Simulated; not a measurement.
**WNH+ (sextet): one geometry, many settings**

Aim: run WNH+ (sextet) at one geometry under a spread of methods and options, and see what each costs and gives.

The runs use an electronic-structure code, Gaussian basis; the settings change from run to run.

13 further runs of the same task are left out: 6 that didn't finish, 7 set aside as unsound or not needed.

### 1 What is computed

The geometry is a PBE0/def2-TZVP stationary point (not a proven minimum) of the parent state, kept for this charge and spin. No spin-orbit coupling is included. Elements past krypton take def2 core potentials.

3 atoms, charge 1, spin multiplicity 6.

Atoms are counted from 1 here; the program's logs count them from 0.

Bond lengths: W1–N2 1.681 Å, N2–H3 1.018 Å. Angles: W1–N2–H3 180.0°.

### 2 HF/def2-SVP

in.yaml reads:

```yaml
crystal:
  periodic: [false, false, false]
  atoms:
    - {symbol: W, position_ang: [0.000000, 0.000000, 1.460058]}
    - {symbol: N, position_ang: [0.000000, 0.000000, -0.220962]}
    - {symbol: H, position_ang: [0.000000, 0.000000, -1.239096]}
basis:
  gaussian: {orbitals: def2-SVP, point_charges: [{charge: 1.00, position_ang: [4.403, -0.929, 0.135]}]}
total_charge: 1
magnetization: {spin_polarized: false, initial_magnetization: 5}
hamiltonian: {xc: hf}
scf: {lower_state_search: off}
output: {forces: true, orbitals: {seedname: orbitals}}
```

Launch:

```sh
> dft run in.yaml --threads 1 --pin off --events-out ev --progress --plain --max-ram 2393MiB
```

Log:

```text
Functional definition: HF
  name "HF"
  cite "Fock, Z. Phys. 61, 126 (1930) doi:10.1007/BF01340294"
  parent pbe
  exchange = exact_x
  correlation = 0
these checks for a lower state are left out or cut short: stability, starts, cluster_reference, orbital_swaps, neighbouring_geometries, increment
512 factors; integrals over basis functions are off by at most 9.6e-4 eV
mean field evaluation 1: about -3285.3061 eV, gradient 3.7e1 eV
mean field evaluation 2: about -3285.3169 eV, gradient 3.7e1 eV
mean field evaluation 4: about -3288.6733 eV, gradient 4.3e0 eV
mean field evaluation 8: about -3288.7535 eV, gradient 1.1e-1 eV
mean field evaluation 16: about -3289.1543 eV, gradient 6.4e-1 eV
mean field evaluation 32: about -3289.1805 eV, gradient 5.1e-3 eV
mean field -3289.18053910 eV, -120.8751553253 hartree, gradient 2.7e-6 eV, S^2 8.750000; 0 other end points of the search recorded, 0 dependent functions left out
the calculation of the forces begins
reference -3289.18053910 eV, -120.8751553253 hartree; 13, 8 occupied and 38, 43 virtual orbitals, 512 factors
Total energy: -3289.18053910 eV, -120.8751553253 hartree
Atom 0 at     0.000000     0.000000     1.460058 Å, force    -0.582258     0.122852    13.456859 eV/Å
Atom 1 at     0.000000     0.000000    -0.220962 Å, force     0.349460    -0.073734   -13.687629 eV/Å
Atom 2 at     0.000000     0.000000    -1.239096 Å, force    -0.238410     0.050303     0.359846 eV/Å
Dipole moment:    -0.216831     0.045750     0.041826 e Å
Checks for a lower state left out: stability, starts, cluster_reference, orbital_swaps, neighbouring_geometries, increment
```

It took 0.48 s on 1 thread of Intel Xeon 6975P-C, shared host.

### 3 HF/def2-SVP

in.yaml reads:

```yaml
crystal:
  periodic: [false, false, false]
  atoms:
    - {symbol: W, position_ang: [0.000000, 0.000000, 1.460058]}
    - {symbol: N, position_ang: [0.000000, 0.000000, -0.220962]}
    - {symbol: H, position_ang: [0.000000, 0.000000, -1.239096]}
basis:
  gaussian: {orbitals: def2-SVP}
total_charge: 1
magnetization: {spin_polarized: true, initial_magnetization: 5}
hamiltonian: {xc: hf}
scf: {lower_state_search: full}
output: {forces: true, orbitals: {seedname: orbitals}}
```

Launched as before.

Log (excerpt; [...] marks lines left out):

```text
Functional definition: HF
  name "HF"
  cite "Fock, Z. Phys. 61, 126 (1930) doi:10.1007/BF01340294"
  parent pbe
[...]
512 factors; integrals over basis functions are off by at most 9.6e-4 eV
[...]
mean field -3292.27339442 eV, -120.9888156619 hartree, gradient 2.4e-5 eV, S^2 8.771438; 16 other end points of the search recorded, 0 dependent functions left out
[...]
reference -3292.27339442 eV, -120.9888156619 hartree; 13, 8 occupied and 38, 43 virtual orbitals, 512 factors
Total energy: -3292.27339442 eV, -120.9888156619 hartree
Atom 0 at     0.000000     0.000000     1.460058 Å, force     0.000000     0.000000    13.173625 eV/Å
Atom 1 at     0.000000     0.000000    -0.220962 Å, force    -0.000000    -0.000000   -13.565403 eV/Å
Atom 2 at     0.000000     0.000000    -1.239096 Å, force     0.000000     0.000000     0.391778 eV/Å
Dipole moment:    -0.000000     0.000000    -0.001106 e Å
```

Run time: 1.7 s. Hardware: 1 thread of Intel Xeon 6975P-C, shared host.

From the report: ⟨S²⟩ of the determinant 8.771 (pure sextet: 8.75).

### 4 CCSD on ROHF/def2-SVP

in.yaml reads:

```yaml
crystal:
  periodic: [false, false, false]
  atoms:
    - {symbol: W, position_ang: [0.000000, 0.000000, 1.460058]}
    - {symbol: N, position_ang: [0.000000, 0.000000, -0.220962]}
    - {symbol: H, position_ang: [0.000000, 0.000000, -1.239096]}
basis:
  gaussian: {orbitals: def2-SVP}
total_charge: 1
magnetization: {spin_polarized: false, initial_magnetization: 5}
correlation: {method: ccsd, electrons: outside_noble_gas}
output: {forces: true}
```

Launched as before.

Log (excerpt; [...] marks lines left out):

```text
Functional definition: HF
  name "HF"
  cite "Fock, Z. Phys. 61, 126 (1930) doi:10.1007/BF01340294"
  parent pbe
[...]
512 factors; integrals over basis functions are off by at most 9.6e-4 eV
[...]
mean field -3292.04516155 eV, -120.9804282585 hartree, gradient 1.5e-6 eV, S^2 8.750000; 15 other end points of the search recorded, 0 dependent functions left out
[...]
determinant -3292.04516155 eV, -120.9804282585 hartree, with singles and doubles -3298.23506807 eV, -121.2079031274 hartree
determinant -3291.55322419 eV, -120.9623498942 hartree, with singles and doubles -3297.63038345 eV, -121.1856813775 hartree
determinant -3290.20684192 eV, -120.9128712583 hartree, with singles and doubles -3296.29156473 eV, -121.1364806971 hartree
determinant -3290.09935169 eV, -120.9089210650 hartree, with singles and doubles -3296.03516018 eV, -121.1270580038 hartree
[...]
determinant -3289.65012910 eV, -120.8924124395 hartree, with singles and doubles -3295.54059934 eV, -121.1088832279 hartree
5 core orbitals not correlated: weight in the atoms' cores, before any rotation towards them, 0.985 or more for the frozen orbitals, at most 0.008 for the correlated occupied ones
reference -3292.04516155 eV, -120.9804282585 hartree; 8, 3 occupied and 38, 43 virtual orbitals, 512 factors
second order -5.57517586 eV of doubles, -0.07338479 eV of singles
cycle   1  -6.19346951 eV  change   -3.6e-3 eV  update   5.9e-3
[...]
cycle  13  -6.21119097 eV  change    1.6e-7 eV  update   4.1e-7
[...]
Total energy: -3298.25635252 eV, -121.2086853168 hartree
Atom 0 at     0.000000     0.000000     1.460058 Å, force     0.000000    -0.000000    13.191373 eV/Å
Atom 1 at     0.000000     0.000000    -0.220962 Å, force    -0.000000    -0.000000   -12.857029 eV/Å
Atom 2 at     0.000000     0.000000    -1.239096 Å, force    -0.000000    -0.000000    -0.334344 eV/Å
Dipole moment:    -0.000000    -0.000000    -0.158957 e Å
```

Wall time 7.5 s (1 thread of Intel Xeon 6975P-C, shared host).

From the report: correlation -6.2112 eV; T1 0.027; largest double amplitude 0.10.

### 5 CCSD(T) on UHF/def2-SVP

in.yaml: that of step 4 with these lines changed.

```diff
@@ -9,4 +9,4 @@
 total_charge: 1
-magnetization: {spin_polarized: false, initial_magnetization: 5}
-correlation: {method: ccsd, electrons: outside_noble_gas}
-output: {forces: true}
+magnetization: {spin_polarized: true, initial_magnetization: 5}
+correlation: {method: ccsd_t, electrons: outside_noble_gas}
+accuracy: high
```

Same command.

Log (excerpt; [...] marks lines left out):

```text
Functional definition: HF
  name "HF"
  cite "Fock, Z. Phys. 61, 126 (1930) doi:10.1007/BF01340294"
  parent pbe
[...]
1028 factors; integrals over basis functions are off by at most 3.2e-9 eV
[...]
mean field -3292.27349466 eV, -120.9888193457 hartree, gradient 8.1e-8 eV, S^2 8.771438; 17 other end points of the search recorded, 0 dependent functions left out
determinant -3292.27349466 eV, -120.9888193457 hartree, with singles and doubles -3298.33175481 eV, -121.2114562998 hartree
determinant -3291.74906251 eV, -120.9695468197 hartree, with singles and doubles -3297.71755737 eV, -121.1888849601 hartree
determinant -3290.39695451 eV, -120.9198577669 hartree, with singles and doubles -3296.37554079 eV, -121.1395667605 hartree
determinant -3290.36622576 eV, -120.9187285063 hartree, with singles and doubles -3296.13341398 eV, -121.1306687641 hartree
determinant -3290.30626148 eV, -120.9165248598 hartree, with singles and doubles -3296.07975658 eV, -121.1286968913 hartree
determinant -3289.89087024 eV, -120.9012595130 hartree, with singles and doubles -3295.62913964 eV, -121.1121370242 hartree
5 core orbitals not correlated: weight in the atoms' cores, before any rotation towards them, 0.984 or more for the frozen orbitals, at most 0.008 for the correlated occupied ones
reference -3292.27349466 eV, -120.9888193457 hartree; 8, 3 occupied and 38, 43 virtual orbitals, 1028 factors
second order -5.51458154 eV of doubles, -0.00000000 eV of singles
cycle   1  -6.06161202 eV  change   -3.4e-3 eV  update   5.4e-3
[...]
cycle  28  -6.07679187 eV  change   3.2e-10 eV  update  3.6e-10
perturbative correction -0.23936470 eV, -0.0087964904 hartree
Total energy: -3298.58965123 eV, -121.2209338185 hartree
```

Run time: 12 s. Hardware: 1 thread of Intel Xeon 6975P-C, shared host.

From the report: ⟨S²⟩ of the determinant 8.771 (pure sextet: 8.75); correlation -6.3162 eV; T1 0.023; largest double amplitude 0.09.

### 6 BCCD/def2-SVP

in.yaml: that of step 5 with these lines changed.

```diff
@@ -10,3 +10,5 @@
 magnetization: {spin_polarized: true, initial_magnetization: 5}
-correlation: {method: ccsd_t, electrons: outside_noble_gas}
-accuracy: high
+hamiltonian: {xc: {name: B3LYP}}
+correlation: {method: bccd, electrons: outside_noble_gas}
+scf: {lower_state_search: off}
+output: {forces: true}
```

Same command.

Log (excerpt; [...] marks lines left out):

```text
Functional definition: B3LYP
  name "B3LYP"
  cite "Stephens, Devlin, Chabalowski & Frisch, J. Phys. Chem. 98, 11623 (1994) doi:10.1021/j100096a001"
  cite "Becke, Phys. Rev. A 38, 3098 (1988) doi:10.1103/PhysRevA.38.3098"
  cite "Lee, Yang & Parr, Phys. Rev. B 37, 785 (1988) doi:10.1103/PhysRevB.37.785"
  cite "Vosko, Wilk & Nusair, Can. J. Phys. 58, 1200 (1980) doi:10.1139/p80-159"
[...]
512 factors; integrals over basis functions are off by at most 9.6e-4 eV
[...]
mean field -3317.08285574 eV, -121.9005465490 hartree, gradient 1.8e-6 eV, S^2 8.755973; 0 other end points of the search recorded, 0 dependent functions left out
5 core orbitals not correlated: weight in the atoms' cores, before any rotation towards them, 0.983 or more for the frozen orbitals, at most 0.009 for the correlated occupied ones
reference -3291.83841191 eV, -120.9728303493 hartree; 8, 3 occupied and 38, 43 virtual orbitals, 512 factors
second order -5.97877616 eV of doubles, -0.25962051 eV of singles
cycle   1  -6.08702989 eV  change    1.4e-1 eV  update   9.4e-2
[...]
cycle  19  -6.40938972 eV  change    3.6e-7 eV  update   3.8e-7
[...]
Total energy: -3298.24780162 eV, -121.2083710771 hartree
Atom 0 at     0.000000     0.000000     1.460058 Å, force    -0.000000    -0.000000    13.172970 eV/Å
Atom 1 at     0.000000     0.000000    -0.220962 Å, force    -0.000000    -0.000000   -12.839228 eV/Å
Atom 2 at     0.000000     0.000000    -1.239096 Å, force     0.000000    -0.000000    -0.333743 eV/Å
Dipole moment:    -0.000000     0.000000    -0.154905 e Å
Checks for a lower state left out: starts, cluster_reference, orbital_swaps, neighbouring_geometries, increment
```

Wall time 6 s (1 thread of Intel Xeon 6975P-C, shared host); peak memory 0.25 GiB.

From the report: ⟨S²⟩ of the determinant 8.756 (pure sextet: 8.75); correlation -6.4094 eV; largest double amplitude 0.10.

### 7 MP2 on UHF/def2-SVP

in.yaml: that of step 6 with these lines changed.

```diff
@@ -10,5 +10,2 @@
 magnetization: {spin_polarized: true, initial_magnetization: 5}
-hamiltonian: {xc: {name: B3LYP}}
-correlation: {method: bccd, electrons: outside_noble_gas}
-scf: {lower_state_search: off}
-output: {forces: true}
+correlation: {method: mp2, electrons: all}
```

The command is unchanged.

Log (excerpt; [...] marks lines left out):

```text
Functional definition: HF
  name "HF"
  cite "Fock, Z. Phys. 61, 126 (1930) doi:10.1007/BF01340294"
  parent pbe
[...]
512 factors; integrals over basis functions are off by at most 9.6e-4 eV
[...]
mean field -3292.27339442 eV, -120.9888156619 hartree, gradient 1.2e-6 eV, S^2 8.771438; 14 other end points of the search recorded, 0 dependent functions left out
reference -3292.27339442 eV, -120.9888156619 hartree; 13, 8 occupied and 38, 43 virtual orbitals, 512 factors
second order -8.97161553 eV of doubles, -0.00000000 eV of singles
Total energy: -3301.24500995 eV, -121.3185164513 hartree
```

It took 1.4 s on 1 thread of Intel Xeon 6975P-C, shared host.

From the report: ⟨S²⟩ of the determinant 8.771 (pure sextet: 8.75).

### 8 CCSD(T) on UHF/def2-SVP

in.yaml: that of step 7 with these lines changed.

```diff
@@ -10,2 +10,6 @@
 magnetization: {spin_polarized: true, initial_magnetization: 5}
-correlation: {method: mp2, electrons: all}
+hamiltonian: {pseudopotentials: {relativity: scalar}}
+correlation: {method: ccsd_t, electrons: valence}
+accuracy: high
+scf: {lower_state_search: off}
+output: {forces: true}
```

Same command.

Log (excerpt; [...] marks lines left out):

```text
Functional definition: HF
  name "HF"
  cite "Fock, Z. Phys. 61, 126 (1930) doi:10.1007/BF01340294"
  parent pbe
[...]
1028 factors; integrals over basis functions are off by at most 3.2e-9 eV
[...]
mean field -3293.02259321 eV, -121.0163482097 hartree, gradient 9.2e-8 eV, S^2 8.771574; 1 other end points of the search recorded, 0 dependent functions left out
1 core orbitals not correlated: weight in the atoms' cores, before any rotation towards them, 1.000 or more for the frozen orbitals, at most 0.000 for the correlated occupied ones
reference -3293.02259321 eV, -121.0163482097 hartree; 12, 7 occupied and 38, 43 virtual orbitals, 1028 factors
second order -8.90424629 eV of doubles, -0.00000000 eV of singles
cycle   1  -8.92860622 eV  change   -2.4e-2 eV  update   9.0e-2
[...]
cycle  30  -9.29104849 eV  change    1.0e-9 eV  update   1.4e-9
perturbative correction -0.32470230 eV, -0.0119325895 hartree
[...]
Total energy: -3302.63834400 eV, -121.3697205335 hartree
Relativity: scalar
Atom 0 at     0.000000     0.000000     1.460058 Å, force    -0.000000    -0.000000    13.069717 eV/Å
Atom 1 at     0.000000     0.000000    -0.220962 Å, force     0.000000     0.000000   -12.658806 eV/Å
Atom 2 at     0.000000     0.000000    -1.239096 Å, force    -0.000000     0.000000    -0.410911 eV/Å
Dipole moment:     0.000000    -0.000000    -0.208222 e Å
Checks for a lower state left out: starts, cluster_reference, orbital_swaps, neighbouring_geometries, increment
```

Run time: 19 s. Hardware: 1 thread of Intel Xeon 6975P-C, shared host; peak memory 0.41 GiB.

From the report: ⟨S²⟩ of the determinant 8.772 (pure sextet: 8.75); correlation -9.6158 eV; T1 0.019; largest double amplitude 0.07.

### 9 The runs in one table

| level | correlated | functions | energy (eV) | time |
| --- | --- | --- | --- | --- |
| HF/def2-SVP (beside a point charge) |  | 51 | -3289.1805 | 0.48 s |
| HF/def2-SVP |  | 51 | -3292.2734 | 1.7 s |
| CCSD on ROHF/def2-SVP | outside noble gas | 51 | -3298.2564 | 7.5 s |
| CCSD(T) on UHF/def2-SVP | outside noble gas | 51 | -3298.5897 | 12 s |
| BCCD/def2-SVP (on B3LYP orbitals) | outside noble gas | 51 | -3298.2478 | 6 s |
| MP2 on UHF/def2-SVP | all | 51 | -3301.2450 | 1.4 s |
| CCSD(T) on UHF/def2-SVP (relativity set) | valence | 51 | -3302.6383 | 19 s |

### 10 Summary of results

```
quantity                                           value
    runs                                               7
quickest     HF/def2-SVP (beside a point charge), 0.48 s
 slowest  CCSD(T) on UHF/def2-SVP (relativity set), 19 s
```

Total energies in different bases, with other cores or another treatment of relativity can't be set against each other. CCSD(T) on UHF/def2-SVP (relativity set) took 39 times as long as HF/def2-SVP (beside a point charge); the jobs differ in more than the method.
